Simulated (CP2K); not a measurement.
# C14H10 (anthracene), step by step

Wanted: a geometry optimisation (MNDOD), then vibrational wavenumbers of C14H10 (anthracene). 

The results are computed with CP2K 2026.2.

3 further runs of the same task are left out: 3 set aside as unsound or not needed.

**What was measured.**

CRC Handbook of Chemistry and Physics quotes, for the gas at 298.15 K: heat of formation 55.2 kcal/mol.

The runs below are set against these values where they give the same quantity.

### Step 1. Starting point

C14H10: 24 atoms, total charge 0, spin state singlet. As SMILES, `c1ccc2cc3ccccc3cc2c1`. Geometry: relaxed at GFN2-xTB. The run starts from this shape.

Some bond lengths: C1–C2 1.411 Å, C2–C3 1.361 Å, C3–C4 1.418 Å, C4–C5 1.392 Å, C5–C6 1.392 Å, C6–C7 1.419 Å, C7–C8 1.361 Å, C8–C9 1.411 Å, C9–C10 1.361 Å, C6–C11 1.431 Å, C10–C11 1.418 Å, C11–C12 1.392 Å, C4–C13 1.430 Å, C12–C13 1.392 Å, C1–C14 1.361 Å, C13–C14 1.418 Å. Some angles: C1–C2–C3 120.4°, C2–C1–C14 120.4°, C2–C3–C4 120.9°, C3–C4–C5 122.2°, C3–C4–C13 118.6°, C5–C4–C13 119.2°, C4–C5–C6 121.6°, C5–C6–C7 122.2°, C5–C6–C11 119.2°, C7–C6–C11 118.6°.

### Step 2. A geometry optimisation at MNDOD (run 1)

Contents of molecule.inp:

```
&GLOBAL
 PROJECT_NAME molecule
 RUN_TYPE GEO_OPT
 PRINT_LEVEL LOW
&END GLOBAL

&MOTION
 &GEO_OPT
  OPTIMIZER LBFGS
  MAX_ITER 100
  MAX_FORCE 1.0E-04
  RMS_FORCE 6.7E-05
 &END GEO_OPT
 &PRINT
  &TRAJECTORY
   &EACH
    GEO_OPT 1
   &END EACH
  &END TRAJECTORY
  &FORCES ON
   &EACH
    GEO_OPT 1
   &END EACH
  &END FORCES
  &RESTART OFF
  &END RESTART
  &RESTART_HISTORY OFF
  &END RESTART_HISTORY
 &END PRINT
&END MOTION

&FORCE_EVAL
 METHOD QUICKSTEP
 &DFT
  CHARGE 0
  MULTIPLICITY 1
  &QS
   METHOD MNDOD
   EPS_DEFAULT 1.0E-10
   &SE
    &COULOMB
     CUTOFF [angstrom] 50
     RC_RANGE [angstrom] 0
    &END COULOMB
    &EXCHANGE
     CUTOFF [angstrom] 50
     RC_RANGE [angstrom] 0
    &END EXCHANGE
   &END SE
  &END QS
  &POISSON
   PERIODIC NONE
   POISSON_SOLVER ANALYTIC
  &END POISSON
  &SCF
   SCF_GUESS ATOMIC
   EPS_SCF 1.0E-07
   MAX_SCF 150
   ADDED_MOS 4
   &DIAGONALIZATION
    ALGORITHM STANDARD
   &END DIAGONALIZATION
   &MIXING
    METHOD DIRECT_P_MIXING
    ALPHA 0.4
   &END MIXING
  &END SCF
  &PRINT
   &MOMENTS
    PERIODIC F
    REFERENCE COM
    MAX_MOMENT 1
   &END MOMENTS
   &MULLIKEN OFF
   &END MULLIKEN
   &HIRSHFELD OFF
   &END HIRSHFELD
  &END PRINT
 &END DFT
 &SUBSYS
  &CELL
   ABC [angstrom] 13.8 16.5 12.2
   PERIODIC NONE
  &END CELL
  &COORD
   C     -1.519420    -3.319470    -0.609990
   C     -2.162970    -2.945110     0.589050
   C     -1.883070    -1.750700     1.177780
   C     -0.942470    -0.857600     0.603560
   C     -0.636200     0.369960     1.184340
   C      0.289390     1.237320     0.611160
   C      0.610860     2.490620     1.192730
   C      1.520350     3.318910     0.610880
   C      2.163880     2.944580    -0.588300
   C      1.882600     1.751020    -1.178380
   C      0.941160     0.858460    -0.604670
   C      0.634670    -0.368890    -1.185400
   C     -0.290430    -1.236740    -0.611730
   C     -0.610760    -2.490480    -1.192550
   H     -1.757450    -4.272640    -1.059220
   H     -2.880620    -3.619820     1.032810
   H     -2.373070    -1.458890     2.096050
   H     -1.129880     0.656470     2.103300
   H      0.115790     2.770940     2.111800
   H      1.761010     4.271220     1.060950
   H      2.882380     3.618900    -1.031350
   H      2.371540     1.459610    -2.097240
   H      1.127810    -0.655710    -2.104540
   H     -0.115120    -2.771970    -2.111050
  &END COORD
  &TOPOLOGY
   &CENTER_COORDINATES
   &END CENTER_COORDINATES
  &END TOPOLOGY
 &END SUBSYS
&END FORCE_EVAL
```

Launch:

```console
$ OMP_NUM_THREADS=1 cp2k.psmp molecule.inp > molecule.out
```

The log of the run:

```text
CP2K| version string:                                       CP2K version 2026.2
[...]
 GLOBAL| Method name                                                        CP2K
[...]
 GLOBAL| Run type                                                        GEO_OPT
[...]
                             - Atoms:                                         24
[...]
                             - Spherical basis functions:                     66
[...]
 Number of electrons:                                                         66
[...]
     1 P_Mix/Diag. 0.40E+00    0.0     0.70189531       -48.1224473798 -4.81E+01
[...]
  *** SCF run converged in    18 steps ***
[...]
 ENERGY| Total FORCE_EVAL ( QS ) energy [hartree]            -70.909284825581381
[...]
 OPT| Step number                                                              1
[...]
 OPT| Total energy [hartree]                                      -70.9141184090
[...]
 OPT| Step number                                                             14
[...]
 OPT| Total energy [hartree]                                      -70.9211674596
[...]
 OPT| Step number                                                             15
[...]
 OPT| Total energy [hartree]                                      -70.9211676958
[...]
 ***                    GEOMETRY OPTIMIZATION COMPLETED                      ***
[...]
    10 DIIS/Diag.  0.49E-07    0.0     0.00000004       -70.9211676958  1.99E-13
  *** SCF run converged in    10 steps ***
  Core-core repulsion energy [eV]:                           9033.27562403403681
  Core Hamiltonian energy [eV]:                             -2954.64636911630714
  Two-electron integral energy [eV]:                       -16016.98474528677252
  Electronic energy [eV]:                                  -10963.13874175969431
  Total energy [eV]:                                        -1929.86311772565705
  Atomic reference energy [eV]:                              1932.41168440945944
  Heat of formation [kcal/mol]:                                58.77134857105156
[...]
 SE_DIPOLE| Moment [Debye]         -0.00070310       0.00041738      -0.00052867
 SE_DIPOLE| Derivative [a.u.]       0.00000000       0.00000000       0.00000000
 ENERGY| Total FORCE_EVAL ( QS ) energy [hartree]            -70.921167695801586
[...]
```

It took 1 s on 1 thread of Arm Neoverse V2, shared host.

Steps, from the record of the run:

```tsv
step	energy from the first frame kept (eV)	largest force (eV/Å)
1	0.0000	0.8714
2	-0.0908	0.4676
3	-0.1372	0.5821
4	-0.1498	0.3381
5	-0.1553	0.2148
6	-0.1710	0.1545
7	-0.1844	0.2159
8	-0.1859	0.5781
9	-0.1911	0.1222
10	-0.1916	0.0387
11	-0.1917	0.0145
12	-0.1918	0.0190
13	-0.1918	0.0215
14	-0.1918	0.0076
15	-0.1918	0.0044
16	-0.1918	0.0044
```

After the run. Some bond lengths: C1–C2 1.440 Å, C2–C3 1.373 Å, C3–C4 1.452 Å, C4–C5 1.413 Å, C5–C6 1.413 Å, C6–C7 1.452 Å, C7–C8 1.373 Å, C8–C9 1.440 Å, C9–C10 1.373 Å, C6–C11 1.445 Å, C10–C11 1.452 Å, C11–C12 1.413 Å, C4–C13 1.445 Å, C12–C13 1.413 Å, C1–C14 1.373 Å, C13–C14 1.452 Å. Some angles: C1–C2–C3 120.4°, C2–C1–C14 120.4°, C2–C3–C4 121.2°, C3–C4–C5 122.5°, C3–C4–C13 118.4°, C5–C4–C13 119.0°, C4–C5–C6 121.9°, C5–C6–C7 122.5°, C5–C6–C11 119.0°, C7–C6–C11 118.4°.

### Step 3. Vibrational wavenumbers at MNDOD (run 2)

Contents of mol.inp:

```
&FORCE_EVAL
  METHOD QS
  &DFT
    &QS
      METHOD MNDOD
      EPS_DEFAULT 1.0E-10
      &SE
        &COULOMB
          CUTOFF [angstrom] 50
          RC_RANGE [angstrom] 0
        &END COULOMB
        &EXCHANGE
          CUTOFF [angstrom] 50
          RC_RANGE [angstrom] 0
        &END EXCHANGE
      &END SE
    &END QS
    &POISSON
      PERIODIC NONE
      POISSON_SOLVER ANALYTIC
    &END POISSON
    &SCF
      SCF_GUESS ATOMIC
      EPS_SCF 1.0E-08
      MAX_SCF 150
      ADDED_MOS 4
      &DIAGONALIZATION
        ALGORITHM STANDARD
      &END DIAGONALIZATION
      &MIXING
        METHOD DIRECT_P_MIXING
        ALPHA 0.4
      &END MIXING
    &END SCF
    &PRINT
      &MOMENTS
        PERIODIC F
        REFERENCE COM
        MAX_MOMENT 1
      &END MOMENTS
      &MULLIKEN OFF
      &END MULLIKEN
      &HIRSHFELD OFF
      &END HIRSHFELD
    &END PRINT
  &END DFT
  &SUBSYS
    &CELL
      ABC 13.9 16.7 12.3
      PERIODIC NONE
    &END CELL
    &COORD
      C      5.354340     4.873040     5.477046
      C      4.697609     5.254906     6.700580
      C      4.981079     6.460364     7.293347
      C      5.943133     7.377900     6.709451
      C      6.256329     8.624483     7.295996
      C      7.195293     9.507195     6.716984
      C      7.527975    10.790691     7.308869
      C      8.445318    11.627554     6.723212
      C      9.101444    11.246017     5.499247
      C      8.816482    10.041466     4.905414
      C      7.853847     9.124254     5.488899
      C      7.540394     7.877831     4.902173
      C      6.601955     6.994811     5.481558
      C      6.270577     5.710533     4.890617
      H      5.107480     3.908846     5.031095
      H      3.974652     4.567574     7.141444
      H      4.481584     6.746670     8.220494
      H      5.758258     8.914111     8.224044
      H      7.032524    11.082933     8.236335
      H      8.693513    12.590931     7.170164
      H      9.825204    11.932883     5.058941
      H      9.315333     9.755511     3.977801
      H      8.038132     7.588412     3.973880
      H      6.766404     5.418116     3.963400
    &END COORD
    &TOPOLOGY
      &CENTER_COORDINATES
      &END CENTER_COORDINATES
    &END TOPOLOGY
  &END SUBSYS
&END FORCE_EVAL
&VIBRATIONAL_ANALYSIS
  DX 0.01
  INTENSITIES T
  NPROC_REP 1
  &PRINT
    &PROGRAM_RUN_INFO ON
    &END PROGRAM_RUN_INFO
  &END PRINT
&END VIBRATIONAL_ANALYSIS
&GLOBAL
  PROJECT mol
  RUN_TYPE VIBRATIONAL_ANALYSIS
  PRINT_LEVEL LOW
&END GLOBAL
```

Launch:

```console
$ OMP_NUM_THREADS=1 cp2k.psmp -i mol.inp > mol.out 2>&1
```

The log of the run:

```text
CP2K| version string:                                       CP2K version 2026.2
[...]
 GLOBAL| Method name                                                        CP2K
[...]
 GLOBAL| Run type                                           VIBRATIONAL_ANALYSIS
[...]
                             - Atoms:                                         24
[...]
                             - Spherical basis functions:                     66
[...]
  Dipole moment [Debye]
    X=    0.00162459 Y=    0.00355134 Z=    0.00150129     Total=     0.00418391
 VIB| REPLICA Nr.    1- Energy and Forces for particle:   12  coordinate: Y + DY
[...]
 VIB|Frequency (cm^-1)  8.6908429408E+01    9.7758862511E+01    2.1428027794E+02
 VIB|IR int (KM/Mole)   3.3852244118E-01    2.5917483439E-06    5.5323709518E-07
[...]
 VIB|Frequency (cm^-1)  3.3993847463E+03    3.3996464665E+03    3.4082768926E+03
 VIB|IR int (KM/Mole)   9.4839638567E+00    6.9197084179E-03    4.3247739722E-02
[...]
 VIB|Frequency (cm^-1)  3.4082960904E+03    3.4166097292E+03    3.4166415963E+03
 VIB|IR int (KM/Mole)   2.1180347647E-01    4.0485145501E+00    2.6286593153E-01
[...]
```

Run time: 12 s. Hardware: 1 thread of Arm Neoverse V2, shared host.

### Step 4. Outcome

| quantity | value |
| --- | --- |
| run 1, MNDOD: total energy at the end | -70.92117 Eh |
| run 1, MNDOD: dipole moment | 0.00 D |
| run 1, MNDOD: heat of formation | 58.8 kcal/mol |
| run 2, MNDOD: lowest harmonic wavenumber | 87 cm⁻¹ |
| run 2, MNDOD: highest harmonic wavenumber | 3417 cm⁻¹ |
| run 2, MNDOD: zero-point energy | 535.6 kJ/mol |

The optimisation (run 1, MNDOD) took 15 steps. The measured heat of formation at 298 K is 55.2 kcal/mol (CRC Handbook of Chemistry and Physics); the method is off by +3.6 kcal/mol. All 66 modes (run 2, MNDOD) are real, so the shape is a minimum at this level.
